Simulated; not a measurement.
# ClFGeH4OSi: a spread of methods and bases, part 2 of 2

Gaussian basis; the settings change from run to run.

## Step 7: RPBE/def2-TZVPP

Options: unrestricted orbitals, atoms shaken by 0.03 Å, D3(BJ) dispersion, high accuracy.

Contents of in.yaml:

```yaml
crystal:
  periodic: [false, false, false]
  atoms:
    - {symbol: F, position_ang: [-0.280896, 1.610742, 1.834104]}
    - {symbol: Si, position_ang: [0.450565, 1.377951, 0.421834]}
    - {symbol: Cl, position_ang: [-0.647182, 2.246486, -0.965704]}
    - {symbol: O, position_ang: [0.694041, -0.183285, 0.221137]}
    - {symbol: Ge, position_ang: [-0.353937, -1.524553, -0.396150]}
    - {symbol: H, position_ang: [1.786645, 2.025593, 0.531275]}
    - {symbol: H, position_ang: [0.436431, -2.798209, 0.205026]}
    - {symbol: H, position_ang: [-1.763270, -1.331157, 0.050470]}
    - {symbol: H, position_ang: [-0.232531, -1.518555, -1.913042]}
basis:
  gaussian: {orbitals: def2-TZVPP}
magnetization: {spin_polarized: true, initial_magnetization: 0}
hamiltonian: {xc: {name: RPBE}, dispersion: d3bj}
accuracy: high
output: {forces: true}
```

The run is started by

```
dft run in.yaml --threads 4 --pin off --events-out ev --progress --plain --max-ram 10444MiB
```

The program printed, shortened:

```text
Functional definition: RPBE
  name "RPBE"
  cite "Hammer, Hansen & Nørskov, Phys. Rev. B 59, 7413 (1999) doi:10.1103/PhysRevB.59.7413"
  cite "Perdew, Burke & Ernzerhof, Phys. Rev. Lett. 77, 3865 (1996) doi:10.1103/PhysRevLett.77.3865"
[...]
4187 factors; integrals over basis functions are off by at most 3.0e-8 eV
[...]
mean field -81749.73611606 eV, -3004.2473903038 hartree, gradient 4.9e-8 eV, S^2 0.000000; 0 other end points of the search recorded, 0 dependent functions left out
[...]
reference -81749.73612030 eV, -3004.2473904597 hartree; 42, 42 occupied and 208, 208 virtual orbitals, 4187 factors
Total energy: -81751.09811396 eV, -3004.2974428035 hartree
Atom 0 at    -0.280896     1.610742     1.834104 Å, force    -0.311668     0.133493     0.272225 eV/Å
Atom 1 at     0.450565     1.377951     0.421834 Å, force     1.487575     0.239304     1.552368 eV/Å
Atom 2 at    -0.647182     2.246486    -0.965704 Å, force    -1.046842     0.662054    -1.324007 eV/Å
Atom 3 at     0.694041    -0.183285     0.221137 Å, force     0.012301    -0.930024    -0.348101 eV/Å
Atom 4 at    -0.353937    -1.524553    -0.396150 Å, force     1.627375    -0.946187     0.312656 eV/Å
Atom 5 at     1.786645     2.025593     0.531275 Å, force    -0.175235     0.032675    -0.116461 eV/Å
Atom 6 at     0.436431    -2.798209     0.205026 Å, force    -0.702471     0.677354    -0.315413 eV/Å
Atom 7 at    -1.763270    -1.331157     0.050470 Å, force    -0.877986     0.093204     0.405827 eV/Å
Atom 8 at    -0.232531    -1.518555    -1.913042 Å, force    -0.013049     0.038128    -0.439093 eV/Å
Dipole moment:    -0.111686    -0.349703    -0.268565 e Å
```

It took 19 s on 4 threads of Arm Neoverse V2, shared host; peak memory 1.6 GiB.

Largest force 2.163 eV/Å, dipole 2.18 D, ⟨S²⟩ 0.000.

## Step 8: PBE-QIDH/aug-cc-pVDZ

Options: unrestricted orbitals, atoms shaken by 0.15 Å, relativity set to none.

Contents of in.yaml:

```yaml
crystal:
  periodic: [false, false, false]
  atoms:
    - {symbol: F, position_ang: [-0.198455, 1.630917, 1.794771]}
    - {symbol: Si, position_ang: [0.662129, 1.650447, 0.422762]}
    - {symbol: Cl, position_ang: [-0.748815, 2.339233, -0.950311]}
    - {symbol: O, position_ang: [0.794131, -0.294513, 0.218354]}
    - {symbol: Ge, position_ang: [-0.340917, -1.746084, -0.489099]}
    - {symbol: H, position_ang: [1.967544, 1.948609, 0.426815]}
    - {symbol: H, position_ang: [0.299201, -2.626480, 0.130897]}
    - {symbol: H, position_ang: [-1.663356, -1.481937, 0.030765]}
    - {symbol: H, position_ang: [0.014306, -1.577478, -1.982801]}
basis:
  gaussian: {orbitals: aug-cc-pVDZ}
magnetization: {spin_polarized: true, initial_magnetization: 0}
hamiltonian: {xc: {name: PBE-QIDH}, pseudopotentials: {relativity: none}}
```

The command is unchanged.

The program printed, shortened:

```text
Functional definition: PBE-QIDH
  name "PBE-QIDH"
  cite "Brémond, Sancho-García, Pérez-Jiménez & Adamo, J. Chem. Phys. 141, 031101 (2014) doi:10.1063/1.4890314"
  cite "Perdew, Burke & Ernzerhof, Phys. Rev. Lett. 77, 3865 (1996) doi:10.1103/PhysRevLett.77.3865"
[...]
1716 factors; integrals over basis functions are off by at most 5.1e-4 eV
[...]
mean field -81704.64351521 eV, -3002.5902677875 hartree, gradient 5.2e-6 eV, S^2 0.000000; 0 other end points of the search recorded, 0 dependent functions left out
21 core orbitals not correlated: weight in the atoms' cores, before any rotation towards them, 1.000 or more for the frozen orbitals, at most 0.000 for the correlated occupied ones
reference -81704.64353763 eV, -3002.5902686112 hartree; 21, 21 occupied and 130, 130 virtual orbitals, 1716 factors
second order -24.69019556 eV of doubles, -0.00000000 eV of singles
Total energy: -81712.87360281 eV, -3002.8927179284 hartree
```

It took 8.5 s on 4 threads of Arm Neoverse V2, shared host; peak memory 0.82 GiB.

⟨S²⟩ 0.000.

## Step 9: wPBEh/def2-TZVPP

Set apart from the defaults: high accuracy.

Contents of in.yaml:

```yaml
crystal:
  periodic: [false, false, false]
  atoms:
    - {symbol: F, position_ang: [-0.256834, 1.652168, 1.843735]}
    - {symbol: Si, position_ang: [0.490588, 1.385061, 0.469036]}
    - {symbol: Cl, position_ang: [-0.680304, 2.208219, -0.992186]}
    - {symbol: O, position_ang: [0.679727, -0.184966, 0.224245]}
    - {symbol: Ge, position_ang: [-0.309987, -1.538762, -0.404731]}
    - {symbol: H, position_ang: [1.789539, 2.066874, 0.510223]}
    - {symbol: H, position_ang: [0.342125, -2.795282, 0.177591]}
    - {symbol: H, position_ang: [-1.749589, -1.348280, 0.088922]}
    - {symbol: H, position_ang: [-0.216766, -1.491431, -1.933935]}
basis:
  gaussian: {orbitals: def2-TZVPP}
hamiltonian: {xc: {name: wPBEh}}
accuracy: high
output: {forces: true}
```

Same command.

The program printed, shortened:

```text
Functional definition: wPBEh
  name "wPBEh"
  cite "Heyd, Scuseria & Ernzerhof, J. Chem. Phys. 118, 8207 (2003) doi:10.1063/1.1564060"
  cite "Krukau, Vydrov, Izmaylov & Scuseria, J. Chem. Phys. 125, 224106 (2006) doi:10.1063/1.2404663"
  cite "Heyd & Scuseria, J. Chem. Phys. 120, 7274 (2004) doi:10.1063/1.1668634"
  cite "Ernzerhof & Perdew, J. Chem. Phys. 109, 3313 (1998) doi:10.1063/1.476928"
  cite "Perdew, Burke & Ernzerhof, Phys. Rev. Lett. 77, 3865 (1996) doi:10.1103/PhysRevLett.77.3865"
  parent pbe
[...]
4176 factors; integrals over basis functions are off by at most 2.9e-8 eV
115 factors; integrals over basis functions are off by at most 9.3e-10 eV
[...]
mean field -81737.35828376 eV, -3003.7925133568 hartree, gradient 6.7e-8 eV, S^2 0.000000; 0 other end points of the search recorded, 0 dependent functions left out
[...]
reference -81737.35828794 eV, -3003.7925135104 hartree; 42, 42 occupied and 208, 208 virtual orbitals, 4176 factors
Total energy: -81737.35828794 eV, -3003.7925135104 hartree
Atom 0 at    -0.256834     1.652168     1.843735 Å, force    -0.009329     0.008020     0.025561 eV/Å
Atom 1 at     0.490588     1.385061     0.469036 Å, force     0.047249    -0.003742    -0.004534 eV/Å
Atom 2 at    -0.680304     2.208219    -0.992186 Å, force    -0.015691     0.025195    -0.022939 eV/Å
Atom 3 at     0.679727    -0.184966     0.224245 Å, force     0.021148     0.021498     0.014921 eV/Å
Atom 4 at    -0.309987    -1.538762    -0.404731 Å, force    -0.018472    -0.040010    -0.015347 eV/Å
Atom 5 at     1.789539     2.066874     0.510223 Å, force    -0.025351    -0.012189    -0.000119 eV/Å
Atom 6 at     0.342125    -2.795282     0.177591 Å, force    -0.004737     0.007114    -0.004264 eV/Å
Atom 7 at    -1.749589    -1.348280     0.088922 Å, force     0.006170    -0.003924    -0.001854 eV/Å
Atom 8 at    -0.216766    -1.491431    -1.933935 Å, force    -0.000987    -0.001961     0.008576 eV/Å
Dipole moment:     0.038879    -0.409720    -0.176379 e Å
```

It took 19 s on 4 threads of Arm Neoverse V2, shared host; peak memory 1.8 GiB.

Largest force 0.048 eV/Å, dipole 2.15 D.

## Step 10: r2SCAN/def2-SVP

This run has a grid of angular degree 23, D3(BJ) with three-body dispersion.

in.yaml, as its differences from that of step 9:

```diff
@@ -13,5 +13,3 @@
 basis:
-  gaussian: {orbitals: def2-TZVPP}
-hamiltonian: {xc: {name: wPBEh}}
-accuracy: high
-output: {forces: true}
+  gaussian: {orbitals: def2-SVP, final_grid: {core_spheres: 8, valence_spheres: 7, degree: 23}}
+hamiltonian: {xc: {name: r2SCAN}, dispersion: d3bjatm}
```

Launched as before.

The program printed:

```text
Functional definition: r2SCAN
  name "r2SCAN"
  cite "Furness, Kaplan, Ning, Perdew & Sun, J. Phys. Chem. Lett. 11, 8208 (2020) doi:10.1021/acs.jpclett.0c02405"
  cite "Furness, Kaplan, Ning, Perdew & Sun, J. Phys. Chem. Lett. 11, 9248 (2020) doi:10.1021/acs.jpclett.0c03077"
  parent r2scan
  parameter k0 = 0.174
  parameter k1 = 0.065
  parameter a1 = 4.9479
  exchange = r2scan_x(k0 = k0, k1 = k1, a1 = a1)
  correlation = r2scan_c
1265 factors; their error is unknown
mean field evaluation 1: about -81725.5997 eV, gradient 6.0e1 eV
mean field evaluation 2: about -81704.2105 eV, gradient 1.2e2 eV
mean field evaluation 4: about -81731.2119 eV, gradient 7.8e0 eV
mean field evaluation 8: about -81731.2174 eV, gradient 9.4e-2 eV
mean field -81731.21737131 eV, -3003.5668389869 hartree, gradient 5.8e-5 eV, S^2 0.000000; 0 other end points of the search recorded, 0 dependent functions left out
reference -81731.21738008 eV, -3003.5668393091 hartree; 42, 42 occupied and 74, 74 virtual orbitals, 1265 factors
Total energy: -81731.27902901 eV, -3003.5691048653 hartree
```

Run time: 1.1 s. Hardware: 4 threads of Arm Neoverse V2, shared host.

## Step 11: All runs side by side

```csv
level,charge,multiplicity,geometry,functions,energy (eV),time
B2PLYP/cc-pVTZ-DK,0,3,relaxed,227,-82379.877,41 s
wB97X/aug-cc-pVDZ,0,1,relaxed,172,-81751.846,31 s
PBEsol/def2-TZVPD,0,1,shaken,259,-81636.006,8 s
wPBEh/x2c-TZVPPall,0,1,relaxed,250,-82389.827,4.9 s
wB97X-V/6-31G*,0,1,relaxed,111,-81733.702,5.5 s
RPBE/def2-TZVPP,0,1,shaken,250,-81751.098,19 s
PBE-QIDH/aug-cc-pVDZ,0,1,shaken,172,-81712.874,8.5 s
wPBEh/def2-TZVPP,0,1,relaxed,250,-81737.358,19 s
r2SCAN/def2-SVP,0,1,relaxed,116,-81731.279,1.1 s
```

## Step 12: Outcome

What follows sums up all 2 parts.

```
                                         quantity                    value
                                             runs                        9
                                         quickest   r2SCAN/def2-SVP, 1.1 s
                                          slowest  B2PLYP/cc-pVTZ-DK, 41 s
spread of total energies, same state and geometry                 658.5 eV
                  dipole, same state and geometry           2.15 to 2.34 D
```

In words: B2PLYP/cc-pVTZ-DK took 39 times as long as r2SCAN/def2-SVP. The jobs differ in tasks and options as well as level. Total energies at one charge and spin differ by 659 eV between levels, so only differences within one level mean anything. Some of these runs are scalar-relativistic and others not, which shifts the totals of all-electron atoms past neon by eV; core potentials, where a basis has them, take the core out of the total altogether. At the PBE0-D4/def2-TZVP geometry and in the same state, runs without warnings or point charges leave forces up to 1.68 eV/Å (wB97X/aug-cc-pVDZ), against 35.9 eV/Å where the atoms were moved. At that geometry and state the dipole changes by 9 % between the lowest and highest value.
